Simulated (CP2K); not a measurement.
Runs of CP2K 2026.2 on CdPbS2. The structure is trigonal, space group R-3m (No. 166). Conventional cell: a = 4.079 Å, b = 4.079 Å, c = 19.868 Å, α = 90.00°, β = 90.00°, γ = 120.00°. Around Pb (site symmetry -3m) lie 6 S at 2.98 Å. Cd (site symmetry -3m) is surrounded by 6 S at 2.78 Å. S (site symmetry 3m) is surrounded by 3 Cd at 2.78 Å and 3 Pb at 2.98 Å. The cell comes from a database or a generator and needn't be the stable form of this composition.

| level | potentials or basis | smearing | EPS_DEFAULT | NGRIDS | points a segment of the path (NPOINTS) | bands added on the path | gap on the mesh (eV) | pressure (GPa) | largest force (eV/Å) |
| --- | --- | --- | --- | --- | --- | --- | --- | --- | --- |
| TASK | POTENTIAL_UZH Pb GTH-SCAN-q4, Cd GTH-SCAN-q12, S GTH-SCAN-q6; TZVP-MOLOPT-SCAN-GTH basis | fermi-dirac 0.05 eV | 1.0E-10 | 4 | 6 | 6 | (b) | 1.2 | 0.11 |
| TB-mBJ | POTENTIAL_UZH Pb GTH-PBE-q4, Cd GTH-PBE-q12, S GTH-PBE-q6; TZVP-MOLOPT-PBE-GTH basis | fermi-dirac 0.05 eV | 1.0E-10 | 4 | 10 | 4 | 1.00 | - | - |
| r2SCAN | POTENTIAL_UZH Pb GTH-SCAN-q4, Cd GTH-SCAN-q12, S GTH-SCAN-q6; TZVP-MOLOPT-SCAN-GTH basis | fermi-dirac 0.01 eV | 1.0E-10 | 5 | 8 | 6 | 1.11 | -1.9 | 0.06 |
| SCAN | POTENTIAL_UZH Pb GTH-SCAN-q4, Cd GTH-SCAN-q12, S GTH-SCAN-q6; TZVP-MOLOPT-SCAN-GTH basis | fermi-dirac 0.05 eV | 1.0E-9 | 5 | 8 | 2 | (c) | -1.9 | (a) |

Alike in all rows: task band structure; no spin polarisation; cell as given; k mesh 8 × 8 × 8.

Estimate the missing entries.

(a) 0.07; (b) 1.15; (c) 1.09.

Caveats: spin-orbit coupling is left out, which as a rule narrows the gap of such compounds by several tenths of an eV; the basis of atomic orbitals isn't converged, which shifts pressures, moduli and gaps; the potentials were made for another functional, which shifts forces and pressure (some runs); this is a model potential without an energy functional, so only levels have meaning (some runs).

A k mesh can miss the band edges, and the runs leave out spin-orbit coupling on Cd, Pb.

Wall-clock times with 4 atoms in the input: SCAN band structure, 72 s; r2SCAN band structure, 74 s; TASK band structure, 88 s; TB-mBJ band structure, 2.3 min. They ran on 3 MPI ranks of Arm Neoverse V2. Launch command: `OMP_NUM_THREADS=1 mpirun -n 3 cp2k.psmp -i cdpbs2_bands.inp -o cdpbs2_bands.out`. The times give a sense of scale, and aren't a controlled comparison. The hosts were shared with other jobs, which can slow a run.
